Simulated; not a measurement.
# InF3: relaxation and properties

The task, for InF3: find the equilibrium cell, see whether it has a gap, which orbitals make up the states near it and how charge is shared and locate the band edges and the effective masses.

Program: an electronic-structure code. Level of theory: DFT PBE, scalar-relativistic, plane waves, PAW. These are calculated values, not measurements.

## 1. The structure to begin with

Symmetry: R-3c, No. 167, trigonal system. The conventional cell has a = 5.410 Å, b = 5.410 Å, c = 14.378 Å, α = 90.00°, β = 90.00°, γ = 120.00°. In (site symmetry -3) is surrounded by 6 F at 2.05 Å. Around F (site symmetry 2) lie 2 In at 2.05 Å.

As a file:

```
CELL_PARAMETERS angstrom
2.70515 1.56182 4.79250
-2.70515 1.56182 4.79250
0.00000 -3.12364 4.79250
ATOMIC_POSITIONS crystal
In 0.00000 0.00000 0.00000
In 0.50000 0.50000 0.50000
F 0.85840 0.64160 0.25000
F 0.25000 0.85840 0.64160
F 0.64160 0.25000 0.85840
F 0.14160 0.35840 0.75000
F 0.75000 0.14160 0.35840
F 0.35840 0.75000 0.14160
```

The structure comes from the Crystallography Open Database.

## 2. Probe: one point at the start

input.yaml reads:

```yaml
crystal:
  lattice:
    - [2.70515, 1.5618190807, 4.7925]
    - [-2.70515, 1.5618190807, 4.7925]
    - [0.0, -3.1236381614, 4.7925]
  atoms:
    - { symbol: In, position: [0.0, 0.0, 0.0] }
    - { symbol: In, position: [0.5, 0.5, 0.5] }
    - { symbol: F, position: [0.8584, 0.6416, 0.25] }
    - { symbol: F, position: [0.25, 0.8584, 0.6416] }
    - { symbol: F, position: [0.6416, 0.25, 0.8584] }
    - { symbol: F, position: [0.1416, 0.3584, 0.75] }
    - { symbol: F, position: [0.75, 0.1416, 0.3584] }
    - { symbol: F, position: [0.3584, 0.75, 0.1416] }
basis:
  ecutwfc: 420
kpoints:
  mp_grid: { grid: [6, 6, 6] }
hamiltonian:
  xc: pbe
scf:
  occupations: { method: gaussian, width: 0.1 }
output:
  forces: true
  stress: true
  eigenvalues: true
```

Command:

```bash
> dft run input.yaml --threads 2 --pin off --max-ram 5120MiB --backend cpu --events-out ev --progress --plain --runs-dir out
```

Output (excerpt; [...] marks lines left out):

```text
Warning: RAYON_NUM_THREADS=2 ignored (pool sized by the plan → 2); use --threads N
[...]
Pseudopotentials: kind: paw
Pseudopotential: In, paw, valence charge 13, recommended cutoff 420 eV (normal), In.paw
Pseudopotential: F, paw, valence charge 7, recommended cutoff 420 eV (normal), F.paw
Functional definition: PBE
[...]
Crystal: 8 atoms, lattice volume = 121.489 Å³
Basis set: ecut = 420 eV, 2351 PW (Γ), exchange–correlation on 80×80×80 points (8 copies of the dense FFT grid, shifted against one another)
Bands: 42, of which v1, the nominal top of the filled ones, is band 34 counted from 1 (33 counted from 0)
Symmetry: 12 space group operations
Space group: R-3c (ITA 167), of the structure as read, at distance tolerance 5.0e-5 Å
[...]
E sigma→0 (E₀):  -16048.989598 eV
Fermi energy:    3.299734 eV
[...]
--- Forces (eV/Å), atoms counted from 1 ---
  atom   1  In     0.00000000     0.00000000    -0.00000000
  atom   2  In    -0.00000000     0.00000000    -0.00000000
  atom   3  F      0.37550116     0.00000000     0.00000000
  atom   4  F     -0.18775058     0.32519354    -0.00000000
  atom   5  F     -0.18775058    -0.32519354    -0.00000000
  atom   6  F     -0.37550116    -0.00000000    -0.00000000
  atom   7  F      0.18775058    -0.32519354     0.00000000
  atom   8  F      0.18775058     0.32519354     0.00000000
[...]
--- Stress (GPa, compression-positive) ---
        7.835282      -0.000000       0.000000
       -0.000000       7.835282       0.000000
        0.000000       0.000000       7.726069
  P = ⅓ Tr σ = 7.7989 GPa (77.989 kbar)
--- Band table (eV; the first three rows and the last of 32) ---
[...]
```

Run time: 5.1 s. Hardware: 2 threads of Arm Neoverse V1, shared host; peak memory 0.45 GiB.

From the probe: pressure 7.8 GPa, largest force 0.38 eV/Å, gap on this mesh 4.51 eV.

## 3. The relaxation

Changes to input.yaml since step 2:

```diff
@@ -21,3 +21,3 @@
 scf:
-  occupations: { method: gaussian, width: 0.1 }
+  occupations: { method: gaussian, width: 0.02 }
 output:
@@ -26 +26,6 @@
   eigenvalues: true
+relax:
+  adjacent_minimum: "off"
+  f_tol: 0.005
+  max_steps: 80
+  cell: { stress_tol: 0.05 }
```

Command:

```bash
> dft run input.yaml --threads 2 --pin off --max-ram 5120MiB --backend cpu --events-out ev --progress --plain --runs-dir out
```

Output:

```text
Warning: RAYON_NUM_THREADS=2 ignored (pool sized by the plan → 2); use --threads N
Engine: dft, aarch64-unknown-linux-gnu
Pseudopotentials: kind: paw
Pseudopotential: In, paw, valence charge 13, recommended cutoff 420 eV (normal), In.paw
Pseudopotential: F, paw, valence charge 7, recommended cutoff 420 eV (normal), F.paw
Functional definition: PBE
  parameter kappa = 0.804
  parameter beta = 0.06672455060314922
  exchange = pbe_x(kappa = kappa, mu = beta*pi^2/3)
  correlation = pbe_c(beta = beta)
Crystal: 8 atoms, lattice volume = 121.489 Å³
Basis set: ecut = 420 eV, 2351 PW (Γ), exchange–correlation on 80×80×80 points (8 copies of the dense FFT grid, shifted against one another)
Bands: 42, of which v1, the nominal top of the filled ones, is band 34 counted from 1 (33 counted from 0)
Symmetry: 12 space group operations
Space group: R-3c (ITA 167), of the structure as read, at distance tolerance 5.0e-5 Å
k-points: 32 of 216
Non-local potential: In, projectors of the file, l = 0: 2, l = 1: 2, l = 2: 2, l = 3: 2
Non-local potential: F, projectors of the file, l = 0: 2, l = 1: 2, l = 2: 1
PAW form: soft (Blöchl's): semilocal exchange-correlation on the pseudo side does not see the compensation charge
PAW one-centre angular grid: In, 590 points (default); XC on 64 Gauss nodes
PAW one-centre angular grid: F, 110 points (default); XC on 64 Gauss nodes
Initial density: superposition of atomic densities (neutral atoms: chi_scale 0, normalization atom), corrected by the library's trained network
Initial wavefunctions: pseudopotential atomic-orbital guess
Functional: x = pbe(κ = 0.804, μ = 0.2195149727645171), c = pbe(β = 0.06672455060314922)
SCF iter   1: F=—  HF=-16048.986885 eV  |F-HF|=—  |Δ(HF+E_count)|=         —  Δρ=9.16e-4  dr2=4.93e-4  ethr=1.77e-3  ⟨swp⟩=6.0  Hψ=5379  notcnv=0
preconditioner: auto → Resta (q_TF=auto, 2.477 Å⁻¹)  ε∞=3.3  [insulator: Δε(μ)=4.520 eV  Ē_g=18.448 eV  σ=0.020 eV  W_gap=1.00  n_scr=26 (ndim 8)  ℏωp=27.8 eV  f_vac=0.235  D(μ)=0.00/eV (n_scr^D=0)  ε∞_Penn≈3.3]
SCF iter   2: F=—  HF=-16048.989217 eV  |F-HF|=—  |Δ(HF+E_count)|=   2.33e-3  Δρ=4.64e-4  dr2=8.43e-5  ethr=7.25e-7  ⟨swp⟩=2.6  Hψ=2868  notcnv=0  defer=74
SCF iter   3: F=—  HF=-16048.989489 eV  |F-HF|=—  |Δ(HF+E_count)|=   2.72e-4  Δρ=2.10e-4  dr2=2.50e-5  ethr=1.24e-7  ⟨swp⟩=2.3  Hψ=1988  notcnv=0  defer=74
SCF iter   4: F=—  HF=-16048.989595 eV  |F-HF|=—  |Δ(HF+E_count)|=   1.06e-4  Δρ=3.76e-5  dr2=1.22e-6  ethr=3.68e-8  ⟨swp⟩=2.3  Hψ=2218  notcnv=0  defer=74
SCF iter   5: F=—  HF=-16048.989597 eV  |F-HF|=—  |Δ(HF+E_count)|=   1.65e-6  Δρ=1.99e-5  dr2=2.67e-7  ethr=1.79e-9  ⟨swp⟩=2.1  Hψ=1945  notcnv=0  defer=74
SCF iter   6: F=-16048.989598 eV  HF=-16048.989598 eV  |F-HF|=5.57e-9  |Δ(HF+E_count)|=   5.62e-7  Δρ=2.61e-6  dr2=6.32e-9  ethr=1.47e-10  ⟨swp⟩=8.9  Hψ=5709  notcnv=0
SCF 1 converged in 6 iterations: F = -16048.989598 eV  dr2 = 6.32e-9
relax step   1: F+E_penalty+E_count = -16048.98959754 eV  Δ(F+E_penalty+E_count) = +0.000e0 eV  max|allowed force component| = 3.755e-1 eV/Å  Δτ_max = 0.0000 Å  P = +7.799 GPa  Ω = 121.489 Å³  (6 SCF iters, dr2 threshold 1.00e-7 eV, accepted)
Crystal: 8 atoms, lattice volume = 128.771 Å³
Basis set: ecut = 420 eV, 2519 PW (Γ), exchange–correlation on 80×80×80 points (8 copies of the dense FFT grid, shifted against one another)
Initial density: handed on by an earlier stage of this run
Initial wavefunctions: those handed on with the density
iter 1 solved again at ethr=7.51e-5 eV; its pass at ethr=3.10e-3 eV (dr2=5.11e-2 eV) is discarded
SCF iter   1: F=—  HF=-16049.167913 eV  |F-HF|=—  |Δ(HF+E_count)|=         —  Δρ=5.52e-3  dr2=4.69e-2  ethr=7.51e-5  ⟨swp⟩=2.9  Hψ=6384  notcnv=0
preconditioner: auto → Resta (q_TF=auto, 2.453 Å⁻¹)  ε∞=3.3  [insulator: Δε(μ)=4.168 eV  Ē_g=17.907 eV  σ=0.020 eV  W_gap=1.00  n_scr=26 (ndim 8)  ℏωp=27.0 eV  f_vac=0.264  D(μ)=0.00/eV (n_scr^D=0)  ε∞_Penn≈3.3]
SCF iter   2: F=—  HF=-16049.149962 eV  |F-HF|=—  |Δ(HF+E_count)|=   1.80e-2  Δρ=2.23e-3  dr2=1.06e-2  ethr=6.90e-5  ⟨swp⟩=3.1  Hψ=2638  notcnv=0
SCF iter   3: F=—  HF=-16049.145635 eV  |F-HF|=—  |Δ(HF+E_count)|=   4.33e-3  Δρ=7.33e-4  dr2=1.04e-3  ethr=1.56e-5  ⟨swp⟩=3.1  Hψ=2670  notcnv=0
SCF iter   4: F=—  HF=-16049.145361 eV  |F-HF|=—  |Δ(HF+E_count)|=   2.73e-4  Δρ=5.92e-4  dr2=2.43e-4  ethr=1.53e-6  ⟨swp⟩=2.2  Hψ=2658  notcnv=0  defer=2
SCF iter   5: F=—  HF=-16049.145318 eV  |F-HF|=—  |Δ(HF+E_count)|=   4.29e-5  Δρ=8.84e-5  dr2=1.32e-5  ethr=3.58e-7  ⟨swp⟩=2.0  Hψ=1900  notcnv=0  defer=2
SCF iter   6: F=-16049.145327 eV  HF=-16049.145327 eV  |F-HF|=4.64e-7  |Δ(HF+E_count)|=   8.45e-6  Δρ=1.35e-5  dr2=3.34e-7  ethr=1.18e-9  ⟨swp⟩=4.5  Hψ=6383  notcnv=0
SCF 2 converged in 6 iterations: F = -16049.145327 eV  dr2 = 3.34e-7
relax step   2: F+E_penalty+E_count = -16049.14532733 eV  Δ(F+E_penalty+E_count) = -1.557e-1 eV  max|allowed force component| = 6.596e-2 eV/Å  Δτ_max = 0.0023 Å  P = +0.722 GPa  Ω = 128.771 Å³  energy of the carried Pulay correction = -2.834e-2 eV  (6 SCF iters, dr2 threshold 8.00e-7 eV, accepted)
Crystal: 8 atoms, lattice volume = 129.010 Å³
Basis set: ecut = 420 eV, 2543 PW (Γ), exchange–correlation on 80×80×80 points (8 copies of the dense FFT grid, shifted against one another)
iter 1 solved again at ethr=1.80e-6 eV; its pass at ethr=3.10e-3 eV (dr2=1.22e-3 eV) is discarded
SCF iter   1: F=—  HF=-16049.148851 eV  |F-HF|=—  |Δ(HF+E_count)|=         —  Δρ=2.03e-3  dr2=1.20e-3  ethr=1.80e-6  ⟨swp⟩=2.7  Hψ=5991  notcnv=0
preconditioner: auto → Resta (q_TF=auto, 2.452 Å⁻¹)  ε∞=3.3  [insulator: Δε(μ)=4.064 eV  Ē_g=17.930 eV  σ=0.020 eV  W_gap=1.00  n_scr=26 (ndim 8)  ℏωp=27.0 eV  f_vac=0.255  D(μ)=0.00/eV (n_scr^D=0)  ε∞_Penn≈3.3]
SCF iter   2: F=—  HF=-16049.148662 eV  |F-HF|=—  |Δ(HF+E_count)|=   1.88e-4  Δρ=8.77e-4  dr2=2.07e-4  ethr=1.77e-6  ⟨swp⟩=2.0  Hψ=1861  notcnv=0
SCF iter   3: F=—  HF=-16049.148693 eV  |F-HF|=—  |Δ(HF+E_count)|=   3.05e-5  Δρ=2.85e-4  dr2=3.21e-5  ethr=3.05e-7  ⟨swp⟩=2.7  Hψ=2462  notcnv=0
SCF iter   4: F=—  HF=-16049.148695 eV  |F-HF|=—  |Δ(HF+E_count)|=   2.62e-6  Δρ=5.58e-5  dr2=3.49e-6  ethr=4.72e-8  ⟨swp⟩=2.0  Hψ=1859  notcnv=0
SCF iter   5: F=-16049.148696 eV  HF=-16049.148696 eV  |F-HF|=5.85e-8  |Δ(HF+E_count)|=   3.28e-7  Δρ=1.08e-5  dr2=1.78e-7  ethr=1.18e-9  ⟨swp⟩=6.0  Hψ=5439  notcnv=0
SCF 3 converged in 5 iterations: F = -16049.148696 eV  dr2 = 1.78e-7
relax step   3: F+E_penalty+E_count = -16049.14869585 eV  Δ(F+E_penalty+E_count) = -3.369e-3 eV  max|allowed force component| = 2.816e-2 eV/Å  Δτ_max = 0.0124 Å  P = +0.066 GPa  Ω = 129.010 Å³  energy of the carried Pulay correction = -2.924e-2 eV  (5 SCF iters, dr2 threshold 8.00e-7 eV, accepted)
[... from here on, the SCF cycles and remarks between the steps are left out ...]
relax step   4: F+E_penalty+E_count = -16049.15611224 eV  Δ(F+E_penalty+E_count) = -7.416e-3 eV  max|allowed force component| = 1.217e-3 eV/Å  Δτ_max = 0.0317 Å  P = -0.108 GPa  Ω = 127.813 Å³  energy of the carried Pulay correction = -2.471e-2 eV  (6 SCF iters, dr2 threshold 4.96e-8 eV, accepted)
relax step   5: F+E_penalty+E_count = -16049.15799612 eV  Δ(F+E_penalty+E_count) = -1.884e-3 eV  max|allowed force component| = 1.685e-4 eV/Å  Δτ_max = 0.0069 Å  P = -0.027 GPa  Ω = 127.399 Å³  energy of the carried Pulay correction = -2.313e-2 eV  (5 SCF iters, dr2 threshold 5.62e-8 eV, accepted)
relax step   6: F+E_penalty+E_count = -16049.18986708 eV  Δ(F+E_penalty+E_count) = -3.187e-2 eV  max|allowed force component| = 1.218e-3 eV/Å  Δτ_max = 0.0000 Å  P = +0.459 GPa  Ω = 127.399 Å³  stress off target by 4.68e-1 GPa  SCF on the basis re-selected at this cell (its energy is not comparable with the rows above)  (6 SCF iters)
relax step   7: F+E_penalty+E_count = -16049.18608330 eV  Δ(F+E_penalty+E_count) = +3.784e-3 eV  max|allowed force component| = 2.513e-3 eV/Å  Δτ_max = 0.0259 Å  P = +0.131 GPa  Ω = 129.098 Å³  energy of the carried Pulay correction = -7.034e-3 eV  (5 SCF iters, dr2 threshold 5.48e-7 eV, accepted)
relax step   8: F+E_penalty+E_count = -16049.18125870 eV  Δ(F+E_penalty+E_count) = +4.825e-3 eV  max|allowed force component| = 1.341e-3 eV/Å  Δτ_max = 0.0215 Å  P = -0.021 GPa  Ω = 130.336 Å³  energy of the carried Pulay correction = -1.258e-2 eV  (6 SCF iters, dr2 threshold 5.04e-8 eV, accepted)
relax step   9: F+E_penalty+E_count = -16049.19482157 eV  Δ(F+E_penalty+E_count) = -1.356e-2 eV  max|allowed force component| = 8.101e-4 eV/Å  Δτ_max = 0.0000 Å  P = +0.055 GPa  Ω = 130.336 Å³  stress off target by 8.80e-2 GPa  SCF on the basis re-selected at this cell (its energy is not comparable with the rows above)  (5 SCF iters)
relax step  10: F+E_penalty+E_count = -16049.19253462 eV  Δ(F+E_penalty+E_count) = +2.287e-3 eV  max|allowed force component| = 2.800e-4 eV/Å  Δτ_max = 0.0122 Å  P = +0.006 GPa  Ω = 130.999 Å³  energy of the carried Pulay correction = -2.599e-3 eV  (6 SCF iters, dr2 threshold 1.93e-8 eV, accepted)
iter 1 solved again at ethr=1.30e-7 eV; its pass at ethr=3.10e-3 eV (dr2=8.87e-5 eV) is discarded
SCF iter   1: F=—  HF=-16049.194911 eV  |F-HF|=—  |Δ(HF+E_count)|=         —  Δρ=7.12e-5  dr2=6.88e-7  ethr=1.30e-7  ⟨swp⟩=3.1  Hψ=9269  notcnv=0
preconditioner: auto → Resta (q_TF=auto, 2.446 Å⁻¹)  ε∞=3.2  [insulator: Δε(μ)=4.009 eV  Ē_g=17.865 eV  σ=0.020 eV  W_gap=1.00  n_scr=26 (ndim 8)  ℏωp=26.8 eV  f_vac=0.260  D(μ)=0.00/eV (n_scr^D=0)  ε∞_Penn≈3.2]
SCF iter   2: F=—  HF=-16049.195021 eV  |F-HF|=—  |Δ(HF+E_count)|=   1.10e-4  Δρ=3.31e-5  dr2=1.81e-7  ethr=1.01e-9  ⟨swp⟩=2.1  Hψ=2263  notcnv=0
SCF iter   3: F=—  HF=-16049.195048 eV  |F-HF|=—  |Δ(HF+E_count)|=   2.67e-5  Δρ=1.27e-5  dr2=1.94e-8  ethr=2.66e-10  ⟨swp⟩=2.0  Hψ=1755  notcnv=0
SCF iter   4: F=—  HF=-16049.195051 eV  |F-HF|=—  |Δ(HF+E_count)|=   3.71e-6  Δρ=4.99e-7  dr2=1.75e-10  ethr=2.85e-11  ⟨swp⟩=2.0  Hψ=2432  notcnv=0
SCF iter   5: F=-16049.195051 eV  HF=-16049.195051 eV  |F-HF|=3.64e-12  |Δ(HF+E_count)|=   1.10e-9  Δρ=8.06e-8  dr2=1.20e-11  ethr=1.00e-12  ⟨swp⟩=4.0  Hψ=4198  notcnv=0
SCF 11 converged in 5 iterations: F = -16049.195051 eV  dr2 = 1.20e-11
relax step  11: F+E_penalty+E_count = -16049.19505131 eV  Δ(F+E_penalty+E_count) = -2.517e-3 eV  max|allowed force component| = 2.019e-4 eV/Å  Δτ_max = 0.0000 Å  P = +0.015 GPa  Ω = 130.999 Å³  stress off target by 3.24e-2 GPa  SCF on the basis re-selected at this cell (its energy is not comparable with the rows above)  (5 SCF iters)
basis re-selected at this cell: Δ(F+E_penalty+E_count) = -2.517e-3 eV, ΔP = +0.010 GPa vs the last step (what re-selecting the basis moved, of the pressure what is left beyond the Pulay correction that the steps carried, after the strain that the cell walked since its last selection, with what the two solves' SCF thresholds leave and, on support functions, any second-order correction that the steps lacked; it is no measure of the basis error at this ecutwfc). This SCF's stress stands 3.24e-2 GPa from its target on what of the cell is left free (relax.cell.stress_tol is 5.00e-2 GPa) and its largest allowed force component is 2.02e-4 eV/Å (relax.f_tol is 5.00e-3 eV/Å): within both
SCF converged after 5 iterations
Free energy (F): -16049.195051 eV
Harris-Foulkes:  -16049.195051 eV  (|F-HF|=3.64e-12)
Internal energy: -16049.195051 eV  (E = F + TS)
E sigma→0 (E₀):  -16049.195051 eV
Fermi energy:    2.292387 eV
--- Per-component energies (eV) ---
  E_band       = -470.440424
  E_kinetic    = 1725.396278
  E_local      = -6959.771109  (includes V_loc(G=0)·N_el)
  E_nonlocal   = 1186.459014
  E_hartree    = 2704.288614
  E_xc         = -900.806262
  E_vxc        = -801.932991  (∫ρ·V_xc dr)
  E_paw        = -9530.424890  (= ΣΔE_a)
  E_vpaw       = -1029.181352  (= ΣTr[D̂ρ^β])
  E_aug_tail   = 0.012339  (compensation charges beyond the density's cutoff)
  E_ewald      = -4274.349035
  E_smearing   = -0.000000  (= −TS)
  E_closure    = 0.000000  (closes the sum)
  Σ components = -16049.195051   (vs F -16049.195051, Δ=0.00e0)
--- Forces (eV/Å), atoms counted from 1 ---
  atom   1  In     0.00000000     0.00000000     0.00000000
  atom   2  In     0.00000000    -0.00000000     0.00000000
  atom   3  F     -0.00020191    -0.00000000     0.00000000
  atom   4  F      0.00010096    -0.00017486    -0.00000000
  atom   5  F      0.00010096     0.00017486     0.00000000
  atom   6  F      0.00020191     0.00000000    -0.00000000
  atom   7  F     -0.00010096     0.00017486     0.00000000
  atom   8  F     -0.00010096    -0.00017486     0.00000000
  max |Σ_I F_I| component: 1.36e-19 eV/Å
--- Stress (GPa, compression-positive) ---
        0.032427       0.000000      -0.000000
        0.000000       0.032427       0.000000
       -0.000000       0.000000      -0.018620
  P = ⅓ Tr σ = 0.0154 GPa (0.154 kbar)
--- Band table (eV; the first three rows and the last of 32) ---
  k-point 0: bands = ["-19.8319", "-19.4720", "-19.4720", "-19.3482", "-19.3335", "-19.3335", "-10.7633", "-10.7633", "-10.3101", "-10.3101", "-10.2959", "-10.1895", "-10.1895", "-10.1895", "-9.6757", "-9.6757", "-4.8017", "-2.6200", "-2.6200", "-2.4267", "-0.8621", "-0.7365", "-0.7365", "-0.4845", "-0.3891", "-0.1989", "-0.1989", "-0.0421", "0.0057", "0.0057", "0.1029", "0.1029", "0.2810", "0.2810", "4.2967", "9.8166", "10.9430", "11.5415", "11.5415", "11.7404", "13.3481", "14.0424"]
  k-point 1: bands = ["-19.7997", "-19.4651", "-19.4640", "-19.3694", "-19.3542", "-19.3440", "-10.7002", "-10.7000", "-10.3019", "-10.3015", "-10.2881", "-10.1973", "-10.1969", "-10.1960", "-9.7625", "-9.7610", "-4.6864", "-2.8006", "-2.4492", "-2.3123", "-0.8254", "-0.7960", "-0.6823", "-0.5033", "-0.4409", "-0.3272", "-0.1813", "-0.0537", "-0.0245", "0.0019", "0.0401", "0.0423", "0.2534", "0.2712", "4.6662", "9.2039", "11.1874", "11.1959", "11.7867", "12.1700", "13.1939", "13.7677"]
  k-point 2: bands = ["-19.7111", "-19.4698", "-19.4422", "-19.4351", "-19.3777", "-19.3712", "-10.5228", "-10.5217", "-10.2797", "-10.2785", "-10.2674", "-10.2188", "-10.2176", "-10.2143", "-9.9858", "-9.9823", "-4.3541", "-3.2808", "-1.9992", "-1.9606", "-0.9865", "-0.8256", "-0.7870", "-0.5660", "-0.5572", "-0.4759", "-0.1658", "-0.1135", "-0.0968", "-0.0500", "0.0380", "0.0479", "0.1935", "0.2251", "5.5901", "8.0456", "11.0791", "11.7012", "11.7606", "12.4738", "13.1224", "13.2339"]
  k-point 31: bands = ["-19.5973", "-19.5973", "-19.4046", "-19.4046", "-19.4046", "-19.4046", "-10.2710", "-10.2710", "-10.2710", "-10.2710", "-10.2433", "-10.2433", "-10.2433", "-10.2433", "-10.2414", "-10.2414", "-3.7525", "-3.7525", "-1.4425", "-1.4425", "-1.4425", "-1.4425", "-0.6772", "-0.6772", "-0.3100", "-0.3100", "-0.2979", "-0.2979", "-0.2979", "-0.2979", "0.1170", "0.1170", "0.1170", "0.1170", "6.7501", "6.7501", "11.6599", "11.6599", "12.6694", "12.6694", "12.6694", "12.6694"]
--- Relaxed structure (8 steps of the walk, 8 accepted, 3 SCFs on fresh bases) ---
  F+E_penalty+E_count = -16049.19505131 eV   max|allowed force component| = 2.019e-4 eV/Å   (the final SCF, on the basis selected at the relaxed cell)
  cell:  # Å, volume = 130.9985 Å³
    - [2.788233853189417, 1.6097875657025373, 4.8642673947899775]
    - [-2.788233853189417, 1.6097875657025373, 4.8642673947899775]
    - [2.807018847388457e-17, -3.219575131405075, 4.8642673947899775]
  atoms:
    - { symbol: In, position: [4.198895122813333e-20, -8.826841197080167e-20, 4.6279460742668265e-20] }
    - { symbol: In, position: [0.5000000000000001, 0.5000000000000001, 0.5000000000000001] }
    - { symbol: F, position: [0.8563813363959863, 0.6436186636040137, 0.2500000000000001] }
    - { symbol: F, position: [0.25, 0.8563813363959863, 0.6436186636040138] }
    - { symbol: F, position: [0.6436186636040137, 0.25, 0.8563813363959865] }
    - { symbol: F, position: [0.14361866360401376, 0.3563813363959863, 0.7500000000000002] }
    - { symbol: F, position: [0.75, 0.14361866360401376, 0.3563813363959864] }
    - { symbol: F, position: [0.35638133639598624, 0.7500000000000001, 0.14361866360401387] }
```

Run time: 59 s. Hardware: 2 threads of Arm Neoverse V1, shared host; peak memory 0.47 GiB.

Step by step:

| step | E - E(step 1) (eV/cell) | largest force component (eV/Å) | pressure (GPa) | volume (Å³) |
| --- | --- | --- | --- | --- |
| 1 | 0.0000 | 0.3755 | 7.80 | 121.49 |
| 2 | -0.1557 | 0.0660 | 0.72 | 128.77 |
| 3 | -0.1591 | 0.0282 | 0.07 | 129.01 |
| 4 | -0.1665 | 0.0012 | -0.11 | 127.81 |
| 5 | -0.1684 | 0.0002 | -0.03 | 127.40 |
| 6 | -0.2003 | 0.0012 | 0.46 | 127.40 |
| 7 | -0.1965 | 0.0025 | 0.13 | 129.10 |
| 8 | -0.1917 | 0.0013 | -0.02 | 130.34 |
| 9 | -0.2052 | 0.0008 | 0.06 | 130.34 |
| 10 | -0.2029 | 0.0003 | 0.01 | 131.00 |
| 11 | -0.2055 | 0.0002 | 0.02 | 131.00 |

Step 1 is the start. Steps 6, 9, 11 each repeat the geometry before them on a plane-wave basis chosen anew, so the energy can jump there without any move. The walk judges its steps with a correction for the finite basis (Pulay term) that this column leaves out, so accepted steps can climb here and lower ones be refused.

Lengths and angles in the start's conventional setting:

|  | before | after | change |
| --- | --- | --- | --- |
| a (Å) | 5.410 | 5.576 | +3.1 % |
| b (Å) | 5.410 | 5.576 | +3.1 % |
| c (Å) | 14.378 | 14.593 | +1.5 % |
| volume (Å³/atom) | 15.19 | 16.37 | +7.8 % |
| shortest distance (Å) | 2.054 | 2.103 | +2.4 % |
| space group (0.01 Å) | R-3c | R-3c | same |

Forces and stress were held to the start's 12 operations: a distortion of lower symmetry was not tested.

[end of part 1 of 4]
